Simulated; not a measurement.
# Xe³⁺ in [Kr] 4d10 5s2 5p3: an all-electron calculation

Aim: the levels, the sizes of the orbitals and the parts of the energy of the xenon ion Xe3+.

Method: scalar-relativistic Kohn-Sham, PBE, spin-polarised, spherical densities, finite nucleus; open shells are filled with parallel spins first. Code: a radial shooting solver on a logarithmic mesh, Libxc functionals.

## 1. Starting point

| Quantity | Value |
| --- | --- |
| element | xenon (Z = 54) |
| charge | +3 |
| electrons | 51 |
| configuration | [Kr] 4d10 5s2 5p3 |
| nuclear rms radius | 4.7859 fm |

Outer shells as boxes (Hund's rule):

Xe³⁺
```
[Kr] core
4d [↑↓][↑↓][↑↓][↑↓][↑↓]
5s [↑↓]
5p [↑ ][↑ ][↑ ]
```

## 2. Self-consistent calculation

The run's settings:

```text
Z 54
configuration [Kr] 4d10 5s2 5p3
relativity scalar-relativistic
functional pbe,pbe
spin polarised
nucleus finite rms 4.7859 fm
c 137.035999084
```

Started as:

```console
> python run_ks.py task.json out
```

This one command runs every case of the session in turn.

What does the calculation give?

The runs gave:

```
                        quantity                   value
                    total energy     -7444.69029 hartree
exchange-correlation share of it                  2.49 %
                            −T/E                  1.0516
          highest occupied level       5p up, -38.077 eV
    most extended occupied level  5p up, <r> = 2.00 bohr
 radius at density 0.001 e/bohr³               3.63 bohr
    maxima of the radial density                       4
         ionisation energy, NIST          42.2 (exp.) eV
```

What this shows: The radial density shows 4 maxima for 5 occupied principal shells; where shells overlap, one shows as a shoulder or not at all. −T/E is 1.052: with relativity the kinetic term as defined here no longer equals −E. The top level binds by 38.077 eV, 90 % of the NIST ionisation energy of 42.2 eV. Open shells are spherical and high-spin; term and fine-structure splittings are not resolved. Spin-orbit splitting is averaged out at the scalar-relativistic level.

**Sources of the measured values.**

From NIST: ionisation energy of Xe³⁺ 42.2 ± 0.2 eV.

The run behind this took 0.22 s of wall time on one thread (processor not recorded).
